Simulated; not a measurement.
# NiS (R3m): the equilibrium volume, part 2 of 3

Aim: the volume at which the pressure of NiS (R3m) vanishes.

DFT r²SCAN, scalar-relativistic, plane waves, PAW (the target; the first runs use scalar-relativistic PBE). Earlier steps stand in the parts before.

## (3) First run at r²SCAN

Input file input.yaml:

```yaml
crystal:
  lattice:
    - [4.7821167881, 2.7609564149, 1.0490925434]
    - [-4.7821167881, 2.7609564149, 1.0490925434]
    - [0.0, -5.5219128298, 1.0490925435]
  atoms:
    - { symbol: Ni, position: [0.3879233242, 0.6521204436, 0.3879233242], spin: 2.0 }
    - { symbol: Ni, position: [0.3879233242, 0.3879233242, 0.6521204436], spin: 2.0 }
    - { symbol: Ni, position: [0.6521204436, 0.3879233242, 0.3879233242], spin: 2.0 }
    - { symbol: S, position: [0.1115526197, 0.7753076685, 0.1115526197] }
    - { symbol: S, position: [0.1115526197, 0.1115526197, 0.7753076685] }
    - { symbol: S, position: [0.7753076685, 0.1115526197, 0.1115526197] }
basis:
  ecutwfc: 500
  ecutrho_ratio: 4
kpoints:
  mp_grid: { grid: [10, 10, 10] }
hamiltonian:
  xc: r2scan
scf:
  occupations: { method: gaussian, width: 0.05 }
output:
  forces: true
  stress: true
  eigenvalues: true
  populations: true
magnetization:
  spin_polarized: true
relax:
  f_tol: 0.02
  max_steps: 40
  cell: { stress_tol: 0.2, fix: [volume] }
```

The run is started by

```
> dft run input.yaml --threads 4 --pin off --max-ram 7168MiB --backend cpu --events-out ev --progress --plain --runs-dir out
```

The program printed:

```text
Warning: RAYON_NUM_THREADS=4 ignored (pool sized by the plan → 4); use --threads N
Engine: dft, aarch64-unknown-linux-gnu
Pseudopotentials: kind: paw
Pseudopotential: Ni, paw, valence charge 18, recommended cutoff 500 eV (meta_gga), Ni.paw
Pseudopotential: S, paw, valence charge 6, recommended cutoff 500 eV (meta_gga), S.paw
Functional definition: r2SCAN
  parameter k0 = 0.174
  parameter k1 = 0.065
  parameter a1 = 4.9479
  exchange = r2scan_x(k0 = k0, k1 = k1, a1 = a1)
  correlation = r2scan_c
Crystal: 6 atoms, lattice volume = 83.108 Å³
Basis set: ecut = 500 eV, 2133 PW (Γ), exchange–correlation on 180×180×180 points (64 copies of the dense FFT grid, shifted against one another)
Bands: 47, of which v1, the nominal top of the filled ones, is band 36 counted from 1 (35 counted from 0)
Symmetry: 6 space group operations
Space group: R3m (ITA 160), of the structure as read, at distance tolerance 4.4e-5 Å
Magnetic group: BNS 160.65 (UNI 1295), of the structure as read, at distance tolerance 4.4e-5 Å
k-points: 116 of 1000 (time reversal used)
Non-local potential: Ni, projectors of the file, l = 0: 3, l = 1: 2, l = 2: 3, l = 3: 1
Non-local potential: S, projectors of the file, l = 0: 2, l = 1: 2, l = 2: 2
PAW form: soft (Blöchl's): semilocal exchange-correlation on the pseudo side does not see the compensation charge
PAW frozen core: Ni, regenerated for the run's functional (the file was generated under x = pbe(κ = 0.804, μ = 0.2195149727645171), c = pbe(β = 0.06672455060314922))
PAW frozen core: S, regenerated for the run's functional (the file was generated under x = pbe(κ = 0.804, μ = 0.2195149727645171), c = pbe(β = 0.06672455060314922))
PAW one-centre angular grid: Ni, 590 points (default); XC on 160 Gauss nodes
PAW one-centre angular grid: S, 302 points (default); XC on 160 Gauss nodes
Initial density: superposition of atomic densities (chi_scale 0.1, normalization cell)
Starting moments: Σ|m| = 6 μB on 3 of 6 sites
Initial wavefunctions: pseudopotential atomic-orbital guess
Functional: x = r2scan, c = r2scan; τ floored in thin density (d = 2e-4 eV/Å³)
iter 1 solved again at ethr=1.34e-3 eV; its pass at ethr=3.10e-3 eV (dr2=9.64e-1 eV) is discarded
SCF iter   1: F=—  HF=-20250.010823 eV  |F-HF|=—  |Δ(HF+E_count)|=         —  Δρ=5.04e-2 (↑4.08e-2 ↓5.04e-2)  dr2=8.65e-1  dr2_τ=3.91e-2  dr2_m=1.19e0  M=4.502 μB ∫|m|=4.685 μB  β_m=1.00  ethr=1.34e-3  ⟨swp⟩=3.0  Hψ=66249  notcnv=0
Mixer restart at iter 1: flushing history
preconditioner: auto → Kerker (q_TF=auto, 2.664 Å⁻¹)  [metal: Δε(μ)=0.003 eV  Ē_g=10.216 eV  σ=0.050 eV  W_gap=0.03  n_scr=30 (ndim 8)  ℏωp=28.2 eV  f_vac=0.000  D(μ)=5.86/eV (n_scr^D=66)]
spin=Collinear: Kerker preconditioning applied to the charge; magnetization (m = ρ↑ − ρ↓) channel mixes plain (no charge-response kernel on spin).
SCF iter   2: F=—  HF=-20250.547766 eV  |F-HF|=—  |Δ(HF+E_count)|=   5.37e-1  Δρ=2.97e-2 (↑1.74e-2 ↓2.97e-2)  dr2=7.48e-1  dr2_τ=5.98e-3  dr2_m=6.55e-2  M=4.120 μB ∫|m|=4.476 μB  β_m=1.00  ethr=1.20e-3  ⟨swp⟩=3.9  Hψ=24408  notcnv=0  defer=749  κ⁻¹=1.0e0(r=1)
SCF iter   3: F=—  HF=-20252.229533 eV  |F-HF|=—  |Δ(HF+E_count)|=    1.68e0  Δρ=2.84e-2 (↑1.54e-2 ↓2.84e-2)  dr2=7.90e-1  dr2_τ=4.85e-3  dr2_m=8.33e-2  M=3.765 μB ∫|m|=4.178 μB  β_m=1.00  ethr=1.04e-3  ⟨swp⟩=2.0  Hψ=14040  notcnv=0  defer=1245  κ⁻¹=7.6e-2(r=2)
SCF iter   4: F=—  HF=-20252.383627 eV  |F-HF|=—  |Δ(HF+E_count)|=   1.54e-1  Δρ=2.78e-2 (↑1.50e-2 ↓2.78e-2)  dr2=7.74e-1  dr2_τ=4.48e-3  dr2_m=8.00e-2  M=3.729 μB ∫|m|=4.143 μB  β_m=1.00  ethr=1.04e-3  ⟨swp⟩=1.0  Hψ=10907  notcnv=0  defer=1245  κ⁻¹=2.5e-4(r=3)
SCF iter   5: F=—  HF=-20255.085011 eV  |F-HF|=—  |Δ(HF+E_count)|=    2.70e0  Δρ=1.01e-2 (↑7.00e-3 ↓1.01e-2)  dr2=2.80e-1  dr2_τ=1.31e-3  dr2_m=2.02e-2  M=2.898 μB ∫|m|=3.193 μB  β_m=1.00  ethr=1.04e-3  ⟨swp⟩=3.5  Hψ=21808  notcnv=0  defer=1245  κ⁻¹=7.3e-5(r=4)
SCF iter   6: F=—  HF=-20256.876491 eV  |F-HF|=—  |Δ(HF+E_count)|=         —  Δρ=7.34e-2 (↑7.34e-2 ↓7.13e-2)  dr2=1.38e-1  dr2_τ=1.96e-2  dr2_m=3.93e0  M=0.455 μB ∫|m|=0.807 μB  β_m=1.00  ethr=3.88e-4  ⟨swp⟩=2.1  Hψ=22557  notcnv=0  defer=1198
Mixer restart at iter 6: flushing history
SCF iter   7: F=—  HF=-20256.054064 eV  |F-HF|=—  |Δ(HF+E_count)|=   8.22e-1  Δρ=2.09e-2 (↑6.14e-3 ↓2.09e-2)  dr2=5.27e-1  dr2_τ=5.18e-4  dr2_m=4.98e-2  M=0.335 μB ∫|m|=0.487 μB  β_m=1.00  ethr=6.94e-5  ⟨swp⟩=3.0  Hψ=23503  notcnv=0  defer=1198
SCF iter   8: F=—  HF=-20255.988492 eV  |F-HF|=—  |Δ(HF+E_count)|=   6.56e-2  Δρ=3.87e-3 (↑3.32e-3 ↓3.87e-3)  dr2=6.02e-2  dr2_τ=5.48e-4  dr2_m=3.32e-3  M=0.301 μB ∫|m|=0.399 μB  β_m=1.00  ethr=6.94e-5  ⟨swp⟩=3.1  Hψ=23256  notcnv=0  defer=1062  κ⁻¹=1.0e0(r=1)
SCF iter   9: F=—  HF=-20255.990391 eV  |F-HF|=—  |Δ(HF+E_count)|=   1.90e-3  Δρ=2.97e-3 (↑2.41e-3 ↓2.97e-3)  dr2=3.54e-2  dr2_τ=5.06e-5  dr2_m=1.83e-3  M=0.249 μB ∫|m|=0.322 μB  β_m=1.00  ethr=6.94e-5  ⟨swp⟩=1.8  Hψ=11578  notcnv=0  defer=1062  κ⁻¹=8.5e-3(r=2)
SCF iter  10: F=—  HF=-20256.000942 eV  |F-HF|=—  |Δ(HF+E_count)|=   1.06e-2  Δρ=1.71e-3 (↑1.71e-3 ↓1.34e-3)  dr2=5.80e-3  dr2_τ=1.62e-5  dr2_m=1.02e-4  M=0.125 μB ∫|m|=0.156 μB  β_m=1.00  ethr=4.92e-5  ⟨swp⟩=2.0  Hψ=16611  notcnv=0  defer=1062  κ⁻¹=2.0e-3(r=3)
SCF iter  11: F=—  HF=-20256.011352 eV  |F-HF|=—  |Δ(HF+E_count)|=   1.04e-2  Δρ=1.24e-3 (↑1.24e-3 ↓1.00e-3)  dr2=3.91e-3  dr2_τ=6.62e-6  dr2_m=1.43e-5  M=0.064 μB ∫|m|=0.079 μB  β_m=1.00  ethr=8.06e-6  ⟨swp⟩=2.0  Hψ=20121  notcnv=0  defer=1062  κ⁻¹=2.5e-4(r=4)
SCF iter  12: F=—  HF=-20256.014510 eV  |F-HF|=—  |Δ(HF+E_count)|=   3.16e-3  Δρ=7.53e-4 (↑7.53e-4 ↓5.36e-4)  dr2=3.16e-4  dr2_τ=4.09e-6  dr2_m=2.61e-4  M=0.057 μB ∫|m|=0.074 μB  β_m=0.91  ethr=5.43e-6  ⟨swp⟩=2.1  Hψ=19877  notcnv=0  defer=1064  κ⁻¹=7.7e-5(r=5)
SCF iter  13: F=—  HF=-20256.014218 eV  |F-HF|=—  |Δ(HF+E_count)|=   2.92e-4  Δρ=6.65e-4 (↑2.61e-4 ↓6.65e-4)  dr2=2.49e-4  dr2_τ=2.31e-6  dr2_m=8.34e-5  M=0.044 μB ∫|m|=0.056 μB  β_m=1.00  ethr=4.39e-7  ⟨swp⟩=2.0  Hψ=16611  notcnv=0  defer=1066  κ⁻¹=7.6e-5(r=6)
SCF iter  14: F=—  HF=-20256.014641 eV  |F-HF|=—  |Δ(HF+E_count)|=   4.22e-4  Δρ=4.24e-4 (↑2.22e-4 ↓4.24e-4)  dr2=1.76e-4  dr2_τ=6.75e-7  dr2_m=1.11e-5  M=0.029 μB ∫|m|=0.034 μB  β_m=1.00  ethr=3.45e-7  ⟨swp⟩=2.0  Hψ=17832  notcnv=0  defer=1065  κ⁻¹=1.1e-5(r=7)
SCF iter  15: F=—  HF=-20256.014921 eV  |F-HF|=—  |Δ(HF+E_count)|=   2.80e-4  Δρ=1.38e-4 (↑7.75e-5 ↓1.38e-4)  dr2=2.48e-5  dr2_τ=8.20e-8  dr2_m=1.22e-6  M=0.014 μB ∫|m|=0.017 μB  β_m=1.00  ethr=2.45e-7  ⟨swp⟩=2.3  Hψ=18493  notcnv=0  defer=1061  κ⁻¹=1.7e-6(r=8)
SCF iter  16: F=—  HF=-20256.014953 eV  |F-HF|=—  |Δ(HF+E_count)|=   3.26e-5  Δρ=9.19e-5 (↑3.23e-5 ↓9.19e-5)  dr2=6.07e-6  dr2_τ=2.74e-8  dr2_m=1.71e-6  M=0.011 μB ∫|m|=0.013 μB  β_m=1.00  ethr=3.45e-8  ⟨swp⟩=2.5  Hψ=18205  notcnv=0  defer=1057  κ⁻¹=1.4e-5(r=8)
SCF iter  17: F=—  HF=-20256.014963 eV  |F-HF|=—  |Δ(HF+E_count)|=   9.57e-6  Δρ=4.47e-5 (↑4.02e-5 ↓4.47e-5)  dr2=7.49e-7  dr2_τ=1.26e-8  dr2_m=1.09e-6  M=0.008 μB ∫|m|=0.010 μB  β_m=1.00  ethr=8.43e-9  ⟨swp⟩=2.5  Hψ=19597  notcnv=0  defer=1057  κ⁻¹=2.7e-6(r=8)
SCF iter  18: F=—  HF=-20256.014973 eV  |F-HF|=—  |Δ(HF+E_count)|=   9.76e-6  Δρ=5.03e-5 (↑5.03e-5 ↓1.03e-5)  dr2=1.58e-6  dr2_τ=4.90e-9  dr2_m=3.95e-7  M=0.005 μB ∫|m|=0.006 μB  β_m=1.00  ethr=1.04e-9  ⟨swp⟩=2.0  Hψ=19316  notcnv=0  defer=1057  κ⁻¹=5.9e-6(r=8)
SCF iter  19: F=—  HF=-20256.014973 eV  |F-HF|=—  |Δ(HF+E_count)|=   6.68e-7  Δρ=3.01e-5 (↑3.01e-5 ↓6.92e-6)  dr2=3.57e-7  dr2_τ=1.18e-9  dr2_m=2.34e-7  M=0.004 μB ∫|m|=0.005 μB  β_m=1.00  ethr=1.04e-9  ⟨swp⟩=2.0  Hψ=16954  notcnv=0  defer=1058  κ⁻¹=2.4e-6(r=8)
SCF iter  20: F=—  HF=-20256.014975 eV  |F-HF|=—  |Δ(HF+E_count)|=   1.29e-6  Δρ=1.34e-5 (↑1.34e-5 ↓4.45e-6)  dr2=4.58e-8  dr2_τ=3.96e-10  dr2_m=5.49e-8  M=0.002 μB ∫|m|=0.003 μB  β_m=1.00  ethr=4.96e-10  ⟨swp⟩=2.0  Hψ=18921  notcnv=0  defer=1058  κ⁻¹=3.0e-6(r=8)
SCF iter  21: F=—  HF=-20256.014975 eV  |F-HF|=—  |Δ(HF+E_count)|=   6.17e-7  Δρ=6.31e-6 (↑6.31e-6 ↓5.97e-6)  dr2=4.75e-9  dr2_τ=1.79e-10  dr2_m=2.62e-8  M=0.002 μB ∫|m|=0.002 μB  β_m=1.00  ethr=6.36e-11  ⟨swp⟩=2.0  Hψ=19279  notcnv=0  defer=1058  κ⁻¹=4.3e-6(r=8)
SCF iter  22: F=—  HF=-20256.014976 eV  |F-HF|=—  |Δ(HF+E_count)|=   6.38e-7  Δρ=5.04e-6 (↑1.63e-6 ↓5.04e-6)  dr2=1.75e-8  dr2_τ=4.27e-11  dr2_m=6.32e-9  M=0.001 μB ∫|m|=0.001 μB  β_m=1.00  ethr=6.60e-12  ⟨swp⟩=3.0  Hψ=25424  notcnv=0  defer=1058  κ⁻¹=1.6e-6(r=8)
SCF iter  23: F=—  HF=-20256.014976 eV  |F-HF|=—  |Δ(HF+E_count)|=   1.43e-7  Δρ=3.01e-6 (↑3.01e-6 ↓1.65e-6)  dr2=1.81e-9  dr2_τ=2.76e-11  dr2_m=3.06e-9  M=0.001 μB ∫|m|=0.001 μB  β_m=1.00  ethr=6.60e-12  ⟨swp⟩=2.0  Hψ=19309  notcnv=0  defer=1058  κ⁻¹=1.1e-5(r=8)
SCF iter  24: F=—  HF=-20256.014976 eV  |F-HF|=—  |Δ(HF+E_count)|=   7.86e-8  Δρ=1.67e-6 (↑1.67e-6 ↓1.17e-6)  dr2=9.37e-10  dr2_τ=1.05e-11  dr2_m=7.75e-10  M=0.000 μB ∫|m|=0.000 μB  β_m=1.00  ethr=2.52e-12  ⟨swp⟩=3.0  Hψ=22841  notcnv=0  defer=1058  κ⁻¹=1.0e-5(r=8)
SCF iter  25: F=—  HF=-20256.014976 eV  |F-HF|=—  |Δ(HF+E_count)|=   3.58e-9  Δρ=1.52e-6 (↑6.68e-7 ↓1.52e-6)  dr2=1.17e-9  dr2_τ=5.49e-12  dr2_m=3.15e-10  M=-0.000 μB ∫|m|=0.000 μB  β_m=1.00  ethr=1.30e-12  ⟨swp⟩=3.0  Hψ=27511  notcnv=0  defer=1058  κ⁻¹=1.8e-5(r=8)
SCF iter  26: F=-20256.014976 eV  HF=-20256.014976 eV  |F-HF|=2.04e-10  |Δ(HF+E_count)|=   1.21e-8  Δρ=5.01e-7 (↑5.01e-7 ↓4.31e-7)  dr2=4.72e-10  dr2_τ=1.05e-12  dr2_m=1.59e-12  M=-0.000 μB ∫|m|=0.000 μB  ethr=1.30e-12  ⟨swp⟩=7.9  Hψ=44970  notcnv=0
WARN: the starting moments were not kept: the SCF closed with an absolute magnetisation of 7.8e-5 μB, where they sum to 6 μB in size (3 sites). That is at most 0.1 of that sum. Measured as dr2_m measures the in/out step, that magnetisation stands 4.4e-9 eV from none, at or under the dr2_threshold of 1.0e-7 eV: it is no larger than a step whose dr2_m would equal this threshold. The system may hold no moment; this SCF shows only that its start led to no more than that. To try another start: raise the starting moments (crystal.atoms[].spin, magnetization.per_species, magnetization.initial_magnetization, or on a non-collinear deck that types none of these the spinor_matrix: blocks that start its atoms; where the total moment is fixed, keep their sum and leave initial_magnetization as it is; typed ones take the place of any that the run laid by itself, positive ones on a crystal's lanthanoids without a Hubbard term where scf.initial_density.shell_occupations: [] is typed) or, if the notice of its spin-set hold's release reads "site moments contracting" or "site moments show no strong build", lengthen the hold (scf.mixing.spin_hold: { on: { confirm: 4 } }). Each may lead to a state that holds a moment. A second SCF, from the converged charge density, with the starting moments and any scf.initial_density.shell_occupations laid on it anew, would have followed, and was not run: the deck does not ask for one (magnetization.retry_lost_moments is false, the default). To let it run, set magnetization.retry_lost_moments: true and run the deck again, where that key's refused combinations let it; where memory then withholds it, that run's warning says so.
SCF 1 converged in 26 iterations: F = -20256.014976 eV  dr2 = 4.72e-10
relax step   1: F+E_penalty+E_count = -20256.01497607 eV  Δ(F+E_penalty+E_count) = +0.000e0 eV  max|allowed force component| = 1.927e-1 eV/Å  Δτ_max = 0.0000 Å  P = -2.632 GPa  Ω = 83.108 Å³  fix = [volume]  reactions: volume -2.632 GPa  (26 SCF iters, dr2 threshold 1.00e-7 eV, accepted)
[... 18 lines left out ...]
relax step   2: F+E_penalty+E_count = -20256.01773998 eV  Δ(F+E_penalty+E_count) = -2.764e-3 eV  max|allowed force component| = 1.140e-1 eV/Å  Δτ_max = 0.0044 Å  P = -2.502 GPa  Ω = 83.108 Å³  energy of the carried Pulay correction = +5.524e-15 eV  fix = [volume]  reactions: volume -2.502 GPa  (9 SCF iters, dr2 threshold 6.00e-7 eV, accepted)
[... 15 lines left out ...]
relax step   3: F+E_penalty+E_count = -20256.01949128 eV  Δ(F+E_penalty+E_count) = -1.751e-3 eV  max|allowed force component| = 7.000e-3 eV/Å  Δτ_max = 0.0070 Å  P = -2.253 GPa  Ω = 83.108 Å³  energy of the carried Pulay correction = +1.219e-15 eV  fix = [volume]  reactions: volume -2.253 GPa  (10 SCF iters, dr2 threshold 6.00e-7 eV, accepted)
[... 19 lines left out ...]
relax step   4: F+E_penalty+E_count = -20256.01948329 eV  Δ(F+E_penalty+E_count) = +7.989e-6 eV  max|allowed force component| = 7.030e-3 eV/Å  Δτ_max = 0.0000 Å  P = -2.252 GPa  Ω = 83.108 Å³  fix = [volume]  reactions: volume -2.252 GPa  stress off target by 1.51e-2 GPa on what of the cell is left free  SCF on the basis re-selected at this cell (its energy is not comparable with the rows above)  (13 SCF iters)
basis re-selected at this cell: Δ(F+E_penalty+E_count) = +7.989e-6 eV, ΔP = +0.000 GPa vs the last step (what re-selecting the basis moved, of the pressure what is left beyond the Pulay correction that the steps carried, after the strain that the cell walked since its last selection, with what the two solves' SCF thresholds leave and, on support functions, any second-order correction that the steps lacked; it is no measure of the basis error at this ecutwfc). This SCF's stress stands 1.51e-2 GPa from its target on what of the cell is left free (relax.cell.stress_tol is 2.00e-1 GPa) and its largest allowed force component is 7.03e-3 eV/Å (relax.f_tol is 2.00e-2 eV/Å): within both
SCF converged after 13 iterations
Stability not checked: this state was not tested for a lower state beside it, because the mixer in use, unlike msr1, does not test its closes by its own steps (another_mixer; see scf.mixing.algorithm and scf.lower_state_search)
Magnetization: -0.0000 μB (36.0000 up, 36.0000 down)
Absolute magnetization: 0.0000 μB (∫|ρ↑−ρ↓|, with the PAW one-centre terms)
Spin contamination: 0.0000 ħ² per cell (⟨S²⟩ above its minimum at these occupations)
Per-site moments (μB) at R_I (Å): [(-1.1535465696599118e-6, 0.9294849700289886), (-1.1535465697022254e-6, 0.9294849700289891), (-1.1535465698653127e-6, 0.9294849700289886), (-6.347474933704612e-8, 0.9294849700289891), (-6.347474959711771e-8, 0.9294849700289886), (-6.347474960803757e-8, 0.9294849700289891)]
Free energy (F): -20256.019483 eV
Harris-Foulkes:  -20256.019483 eV  (|F-HF|=3.64e-11)
Internal energy: -20256.015502 eV  (E = F + TS)
E sigma→0 (E₀):  -20256.017493 eV
Entropy (-TS):   -0.003981 eV (-0.664 meV/atom)
Fermi energy:    12.454073 eV
--- Per-component energies (eV) ---
  E_band       = -1172.090526
  E_kinetic    = 1170.164774
  E_local      = -14235.828327  (includes V_loc(G=0)·N_el)
  E_nonlocal   = 2017.090239
  E_hartree    = 6091.772974
  E_xc         = -511.177444
  E_vxc        = -632.960640  (∫ρ·V_xc dr)
  E_paw        = -6769.708705  (= ΣΔE_a)
  E_vpaw       = -1712.545416  (= ΣTr[D̂ρ^β])
  E_aug_tail   = 0.000694  (compensation charges beyond the density's cutoff)
  E_vtau       = 38.441607  (kinetic-family band-sum trace: ∫τ·v_τ [+ j·A + Jᵃ·Aᵃ] dr)
  E_ewald      = -8017.100201
  E_core_change = -1.229506  (= ΣΔE_core)
  E_smearing   = -0.003981  (= −TS)
  E_closure    = 0.000000  (closes the sum)
  Σ components = -20256.019483   (vs F -20256.019483, Δ=0.00e0)
--- Forces (eV/Å), atoms counted from 1 ---
  atom   1  Ni    -0.00212180     0.00122502     0.00702909
  atom   2  Ni    -0.00000000    -0.00245004     0.00702909
  atom   3  Ni     0.00212180     0.00122502     0.00702909
  atom   4  S     -0.00553159     0.00319367    -0.00703013
  atom   5  S      0.00000000    -0.00638733    -0.00703013
  atom   6  S      0.00553159     0.00319367    -0.00703013
  max |Σ_I F_I| component: 3.13e-6 eV/Å
--- Stress (GPa, compression-positive) ---
       -2.259888       0.000000      -0.000000
       -0.000000      -2.259888       0.000000
       -0.000000       0.000000      -2.237222
  P = ⅓ Tr σ = -2.2523 GPa (-22.523 kbar)
--- Band table (eV; the first three rows and the last of 232) ---
  k-point 0 ↑: bands = ["-94.8972", "-94.8893", "-94.8893", "-53.9276", "-53.9276", "-53.8990", "-53.8895", "-53.8814", "-53.8814", "-53.7220", "-53.6558", "-53.6558", "-4.0562", "-1.9206", "-1.9206", "5.6081", "5.6269", "5.6269", "6.7223", "8.1076", "8.1076", "8.3706", "8.3706", "8.5418", "8.9529", "9.6247", "9.9489", "9.9489", "10.2612", "10.4497", "10.4497", "10.7163", "10.7163", "11.3138", "12.0481", "13.1720", "13.1720", "13.3801", "13.3801", "16.9508", "19.3448", "19.3448", "20.2337", "21.2111", "21.2111", "21.4180", "22.0780"]
[... 3 lines left out ...]
--- Relaxed structure (3 steps of the walk, 3 accepted, 1 SCFs on fresh bases) ---
  F+E_penalty+E_count = -20256.01948329 eV   max|allowed force component| = 7.030e-3 eV/Å   (the final SCF, on the basis selected at the relaxed cell)
  cell:  # Å, volume = 83.1084 Å³
    - [4.783762132591704, 2.761906354997287, 1.0483710101333052]
    - [-4.783762132591704, 2.761906354997287, 1.0483710101333052]
    - [-3.0876012697989334e-20, -5.523812709975588, 1.048371010183322]
  atoms:
    - { symbol: Ni, position: [0.3878425406741304, 0.6500122178668806, 0.3878425406741303] }
    - { symbol: Ni, position: [0.3878425406741304, 0.3878425406741304, 0.6500122178668806] }
    - { symbol: Ni, position: [0.6500122178668806, 0.3878425406741304, 0.3878425406741303] }
    - { symbol: S, position: [0.11199634832865901, 0.7766900040275408, 0.11199634832865896] }
    - { symbol: S, position: [0.11199634832865896, 0.11199634832865896, 0.7766900040275411] }
    - { symbol: S, position: [0.7766900040275408, 0.11199634832865901, 0.11199634832865896] }
--- Löwdin populations: 6 sites ---
  site symbol       q [e]    m [muB]
     0     Ni     17.3870    -0.0000
     1     Ni     17.3870    -0.0000
     2     Ni     17.3870    -0.0000
     3      S      6.3728    -0.0000
     4      S      6.3728    -0.0000
     5      S      6.3728    -0.0000
  spilling = 0.010007 (of n_electrons = 72.000000)
```

It took 5.2 min on 4 threads of Arm Neoverse V2, shared host; peak memory 1.3 GiB.

The steps of the relaxation:

```tsv
step	energy from step 1 (meV/atom)	largest force component (eV/Å)	pressure (GPa)	volume (Å³/atom)
1	0.0	0.193	-2.63	13.851
2	-0.5	0.114	-2.50	13.851
3	-0.8	0.007	-2.25	13.851
4	-0.8	0.007	-2.25	13.851
```

Step 1 is the start. Step 4 repeats the geometry before it on a plane-wave basis chosen anew for the final cell, which leaves the energy as it was. The run keeps the 6 symmetry operations that it found, so it can't reach a distortion that breaks them.

Result: volume 13.851 Å³/atom, pressure -2.25 GPa, no gap, no moment left.

(Part 2 of 3 ends here.)
